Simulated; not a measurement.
# GaAs: rattled cells, part 2 of 2

Aim: for GaAs, compute energies and forces of randomly disturbed cells.

DFT PBE, scalar-relativistic, plane waves, PAW.

### 8 At rms move = 0.289 Å

File input.yaml:

```yaml
crystal:
  lattice:
    - [5.6976093348, -0.0325659123, -0.0108831236]
    - [0.0325659123, -5.7378305948, -0.001256135]
    - [0.0108831236, -0.001256135, -5.6573841105]
  atoms:
    - { symbol: Ga, position: [-0.0210581731, -0.0446782199, 0.0007931471] }
    - { symbol: Ga, position: [0.4093923854, 0.5093686753, -0.0342392882] }
    - { symbol: Ga, position: [0.4900869573, 0.0306561221, 0.5049993333] }
    - { symbol: Ga, position: [0.0458570789, 0.4985133123, 0.5081230815] }
    - { symbol: As, position: [0.7614096769, 0.7642392667, 0.7785961574] }
    - { symbol: As, position: [0.2467670383, 0.2517474643, 0.7661357581] }
    - { symbol: As, position: [0.2919429094, 0.7247200441, 0.2335441307] }
    - { symbol: As, position: [0.775602127, 0.2654333351, 0.24204768] }
basis:
  ecutwfc: 420
kpoints:
  mp_grid: { grid: [6, 6, 6] }
hamiltonian:
  xc: pbe
scf:
  occupations: { method: gaussian, width: 0.03 }
output:
  forces: true
  stress: true
  eigenvalues: true
```

The run is started by

```console
dft run input.yaml --threads 2 --pin off --max-ram 5120MiB --backend cpu --events-out ev --progress --plain --runs-dir out
```

Log, cut to the lines that bear on the results:

```text
Warning: RAYON_NUM_THREADS=2 ignored (pool sized by the plan → 2); use --threads N
[...]
Pseudopotentials: kind: paw
Pseudopotential: Ga, paw, valence charge 13, recommended cutoff 420 eV (normal), Ga.paw
Pseudopotential: As, paw, valence charge 15, recommended cutoff 420 eV (normal), As.paw
Functional definition: PBE
[...]
Crystal: 8 atoms, lattice volume = 184.944 Å³
Basis set: ecut = 420 eV, 3685 PW (Γ), exchange–correlation on 80×80×80 points (8 copies of the dense FFT grid, shifted against one another)
Bands: 68, of which v1, the nominal top of the filled ones, is band 56 counted from 1 (55 counted from 0)
Symmetry: 1 space group operations
Space group: P1 (ITA 1), of the structure as read, at distance tolerance 5.7e-5 Å
k-points: 112 of 216 (time reversal used)
[...]
SCF converged after 9 iterations
Free energy (F): -34555.598939 eV
[...]
E sigma→0 (E₀):  -34555.598795 eV
Entropy (-TS):   -0.000289 eV (-0.036 meV/atom)
Fermi energy:    8.190307 eV
[...]
--- Forces (eV/Å), atoms counted from 1 ---
  atom   1  Ga     2.67913214    -3.07234630    -3.56266674
  atom   2  Ga     5.89045032     0.07703454     0.79585498
  atom   3  Ga     2.13770846     0.48280534     0.78881050
  atom   4  Ga    -1.93591372    -0.66311214     0.75352103
  atom   5  As    -3.33563724     3.14614536     4.05590921
  atom   6  As    -2.25359276     4.00153553     1.60949602
  atom   7  As    -2.36401549    -4.11664818    -4.36229272
  atom   8  As    -0.81813492     0.14458260    -0.07865749
[...]
--- Stress (GPa, compression-positive) ---
        4.275590      -2.102769      -2.754297
       -2.102769       9.255333       9.078545
       -2.754298       9.078546      10.941789
  P = ⅓ Tr σ = 8.1576 GPa (81.576 kbar)
--- Band table (eV; the first three rows and the last of 112) ---
[...]
```

Run time: 1.9 min. Hardware: 2 threads of Intel Xeon at 2.50GHz (Skylake/Cascade Lake), shared host; peak memory 1.2 GiB.

### 9 Changed: xc_grid 4, xc rpbe, mixing.algorithm msr1, mixing.beta 0.1

input.yaml: that of step 8 with these lines changed.

```diff
@@ -16,2 +16,3 @@
   ecutwfc: 420
+  xc_grid: 4
 kpoints:
@@ -19,8 +20,9 @@
 hamiltonian:
-  xc: pbe
+  xc: rpbe
 scf:
   occupations: { method: gaussian, width: 0.03 }
+  mixing: { algorithm: msr1, beta: 0.1 }
 output:
   forces: true
+  eigenvalues: true
   stress: true
-  eigenvalues: true
```

The run is started by

```console
dft run input.yaml --threads 2 --pin off --max-ram 5120MiB --backend cpu --events-out ev --progress --plain --runs-dir out
```

Log, cut to the lines that bear on the results:

```text
Warning: RAYON_NUM_THREADS=2 ignored (pool sized by the plan → 2); use --threads N
[...]
[... 3 set-up lines as earlier in the session ...]
Functional definition: RPBE
[...]
Crystal: 8 atoms, lattice volume = 184.944 Å³
Basis set: ecut = 420 eV, 3685 PW (Γ), exchange–correlation on 160×160×160 points (64 copies of the dense FFT grid, shifted against one another)
Bands: 68, of which v1, the nominal top of the filled ones, is band 56 counted from 1 (55 counted from 0)
[... 2 set-up lines as earlier in the session ...]
k-points: 112 of 216 (time reversal used)
[...]
SCF converged after 9 iterations
Free energy (F): -34601.307216 eV
[...]
E sigma→0 (E₀):  -34601.307155 eV
Entropy (-TS):   -0.000122 eV (-0.015 meV/atom)
Fermi energy:    8.331067 eV
[...]
--- Forces (eV/Å), atoms counted from 1 ---
  atom   1  Ga     2.73397006    -3.12630421    -3.63240350
  atom   2  Ga     6.01361352     0.07799049     0.81925637
  atom   3  Ga     2.17635439     0.49609957     0.81119103
  atom   4  Ga    -1.98319578    -0.68914518     0.76649420
  atom   5  As    -3.41240219     3.22036865     4.14192135
  atom   6  As    -2.29799494     4.10274066     1.62187572
  atom   7  As    -2.38420167    -4.21047470    -4.45753010
  atom   8  As    -0.84614028     0.12871929    -0.07080782
[...]
--- Stress (GPa, compression-positive) ---
        6.048991      -2.165947      -2.805078
       -2.165948      11.175109       9.334495
       -2.805078       9.334495      12.895012
  P = ⅓ Tr σ = 10.0397 GPa (100.397 kbar)
--- Band table (eV; the first three rows and the last of 112) ---
[...]
```

Wall time 1.9 min (2 threads of Intel Xeon at 2.50GHz (Skylake/Cascade Lake), shared host); peak memory 1.3 GiB.

```tsv
run	ending	energy change	pressure (GPa)	gap (eV)	force (eV/Å)	cycles	time
step 8	converged	-	8.2	0.01	6.45	9	1.9 min
variant	converged	not comparable	10.0	0.05	6.58	9	1.9 min
```

Total energies don't compare across a change of functional; the pressure goes from 8.2 to 10.0 GPa, the gap on the mesh goes from 0.01 to 0.05 eV and the largest force goes from 6.45 to 6.58 eV/Å. The numerical grids changed too.

### 10 At rms move = 0.049 Å

File input.yaml:

```yaml
crystal:
  lattice:
    - [5.7226406193, -0.0333726505, -0.0035357957]
    - [0.0333726505, -5.7342566619, 0.0441794667]
    - [0.0035357957, 0.0441794667, -5.7236104137]
  atoms:
    - { symbol: Ga, position: [0.0009828188, -0.0061184055, 0.0041568757] }
    - { symbol: Ga, position: [0.5000551407, 0.4943930293, 0.0082856203] }
    - { symbol: Ga, position: [0.5005848451, -0.0038366887, 0.4989190178] }
    - { symbol: Ga, position: [0.0043778602, 0.4961954546, 0.5070120367] }
    - { symbol: As, position: [0.750941462, 0.7599956262, 0.7456403636] }
    - { symbol: As, position: [0.250976268, 0.2529730315, 0.7408210976] }
    - { symbol: As, position: [0.241257872, 0.7541217736, 0.2486745713] }
    - { symbol: As, position: [0.750823733, 0.2522761791, 0.2464904169] }
basis:
  ecutwfc: 420
kpoints:
  mp_grid: { grid: [6, 6, 6] }
hamiltonian:
  xc: pbe
scf:
  occupations: { method: gaussian, width: 0.03 }
output:
  forces: true
  stress: true
  eigenvalues: true
```

The run is started by

```console
dft run input.yaml --threads 2 --pin off --max-ram 5120MiB --backend cpu --events-out ev --progress --plain --runs-dir out
```

Log, cut to the lines that bear on the results:

```text
Warning: RAYON_NUM_THREADS=2 ignored (pool sized by the plan → 2); use --threads N
[...]
[... 4 set-up lines as earlier in the session ...]
[...]
Crystal: 8 atoms, lattice volume = 187.803 Å³
Basis set: ecut = 420 eV, 3729 PW (Γ), exchange–correlation on 80×80×80 points (8 copies of the dense FFT grid, shifted against one another)
Bands: 68, of which v1, the nominal top of the filled ones, is band 56 counted from 1 (55 counted from 0)
[... 2 set-up lines as earlier in the session ...]
k-points: 112 of 216 (time reversal used)
[...]
SCF converged after 8 iterations
Free energy (F): -34559.281013 eV
[...]
E sigma→0 (E₀):  -34559.281013 eV
Entropy (-TS):   -0.000002 eV (-0.000 meV/atom)
Fermi energy:    7.869672 eV
[...]
--- Forces (eV/Å), atoms counted from 1 ---
  atom   1  Ga    -0.04436957    -0.62797734     0.60483461
  atom   2  Ga    -0.08133736    -0.51840537     0.63797330
  atom   3  Ga    -0.00322731    -0.30495577     0.39751347
  atom   4  Ga    -0.40236728    -0.41072817     0.46421765
  atom   5  As    -0.16002077     0.72434147    -0.45224507
  atom   6  As     0.13792508     0.40203321    -0.83928189
  atom   7  As     0.46195013     0.50635116    -0.34661032
  atom   8  As     0.09144855     0.22934416    -0.46640487
[...]
--- Stress (GPa, compression-positive) ---
        0.959509       1.899291      -1.095753
        1.899291       0.805043       0.377142
       -1.095753       0.377142       0.908029
  P = ⅓ Tr σ = 0.8909 GPa (8.909 kbar)
--- Band table (eV; the first three rows and the last of 112) ---
[...]
```

Run time: 2 min. Hardware: 2 threads of Intel Xeon at 2.50GHz (Skylake/Cascade Lake), shared host; peak memory 1.2 GiB.

### 11 Changed: dr2_threshold 1.0e-09

input.yaml: that of step 10 with these lines changed.

```diff
@@ -22,5 +22,6 @@
   occupations: { method: gaussian, width: 0.03 }
+  convergence: { dr2_threshold: 1.0e-09 }
 output:
   forces: true
+  eigenvalues: true
   stress: true
-  eigenvalues: true
```

The run is started by

```console
dft run input.yaml --threads 2 --pin off --max-ram 5120MiB --backend cpu --events-out ev --progress --plain --runs-dir out
```

Log, cut to the lines that bear on the results:

```text
Warning: output.stress: scf.convergence.dr2_threshold = 1e-9 eV is looser than the 8e-10 eV advised for a printed stress (1e-10 eV for each atom of the cell: 8). What an SCF threshold leaves in a stress goes as its square root, and in the free energy as the threshold itself, and one [...]
Warning: RAYON_NUM_THREADS=2 ignored (pool sized by the plan → 2); use --threads N
[...]
[... 4 set-up lines as earlier in the session ...]
[...]
Crystal: 8 atoms, lattice volume = 187.803 Å³
Basis set: ecut = 420 eV, 3729 PW (Γ), exchange–correlation on 80×80×80 points (8 copies of the dense FFT grid, shifted against one another)
Bands: 68, of which v1, the nominal top of the filled ones, is band 56 counted from 1 (55 counted from 0)
[... 2 set-up lines as earlier in the session ...]
[...]
SCF iter   9: F=-34559.281013 eV  HF=-34559.281013 eV  |F-HF|=1.88e-9  |Δ(HF+E_count)|=   3.23e-9  Δρ=6.86e-7  dr2=6.07e-10  ethr=1.00e-12  ⟨swp⟩=8.2  Hψ=31195  notcnv=0
[...]
SCF converged after 9 iterations
Free energy (F): -34559.281013 eV
[...]
E sigma→0 (E₀):  -34559.281013 eV
Entropy (-TS):   -0.000002 eV (-0.000 meV/atom)
Fermi energy:    7.869662 eV
[...]
--- Forces (eV/Å), atoms counted from 1 ---
  atom   1  Ga    -0.04436940    -0.62797859     0.60483444
  atom   2  Ga    -0.08133782    -0.51840407     0.63797131
  atom   3  Ga    -0.00322755    -0.30495611     0.39751388
  atom   4  Ga    -0.40236822    -0.41072818     0.46421910
  atom   5  As    -0.16002163     0.72434085    -0.45224483
  atom   6  As     0.13792667     0.40203173    -0.83928056
  atom   7  As     0.46195091     0.50635059    -0.34660885
  atom   8  As     0.09144773     0.22934341    -0.46640365
[...]
--- Stress (GPa, compression-positive) ---
        0.959540       1.899291      -1.095756
        1.899291       0.805073       0.377139
       -1.095756       0.377139       0.908059
  P = ⅓ Tr σ = 0.8909 GPa (8.909 kbar)
--- Band table (eV; the first three rows and the last of 112) ---
[...]
```

Wall time 1.8 min (2 threads of Intel Xeon at 2.50GHz (Skylake/Cascade Lake), shared host); peak memory 1.2 GiB.

```tsv
run	ending	energy change	pressure (GPa)	gap (eV)	force (eV/Å)	cycles	time
step 10	converged	0	0.9	0.13	0.94	8	2 min
variant	converged	0.0 meV/atom	0.9	0.13	0.94	9	1.8 min
```

The changed convergence setting doesn't alter the result here (within 0.5 meV/atom). Cost: 9 SCF cycles against 8.

### 12 Results of the scan

All points in order; energies are free energies above the reference cell:

```tsv
rms move (Å)	ΔE (meV/atom)	largest force (eV/Å)	shortest distance (Å)	pressure (GPa)	gap on the mesh (eV)
0.000	0.0	0.00	2.49	0.0	0.16
0.038	17.0	0.63	2.41	2.6	0.35
0.049	20.1	0.94	2.40	0.9	0.13
0.111	69.7	2.02	2.32	1.0	0.11
0.232	691.2	12.49	1.90	16.9	0.37
0.289	480.3	6.45	2.06	8.2	0.01
```

### 13 What came out

This closing draws on all 2 parts.

| quantity | value |
| --- | --- |
| costliest cell | 691.2 meV/atom at an rms move of 0.232 Å |
| step 5, run with lower_state_search standard, accuracy low, ecutwfc left out (against step 4) | 0.0 meV/atom |
| step 9, run with xc_grid 4, xc rpbe, mixing.algorithm msr1, mixing.beta 0.1 (against step 8) | converged; the pressure goes from 8.2 to 10.0 GPa; the gap on the mesh goes from 0.01 to 0.05 eV |
| step 11, run with dr2_threshold 1.0e-09 (against step 10) | 0.0 meV/atom |

**Reading.** The cost runs from 17.0 to 691.2 meV/atom. Energy over the square of the rms move lies between 5.6 and 12.9 eV/Å² per atom; a harmonic solid under isotropic random moves would keep it roughly constant, while strain and close contacts change it. The gap on the mesh stays between 0.01 and 0.37 eV.
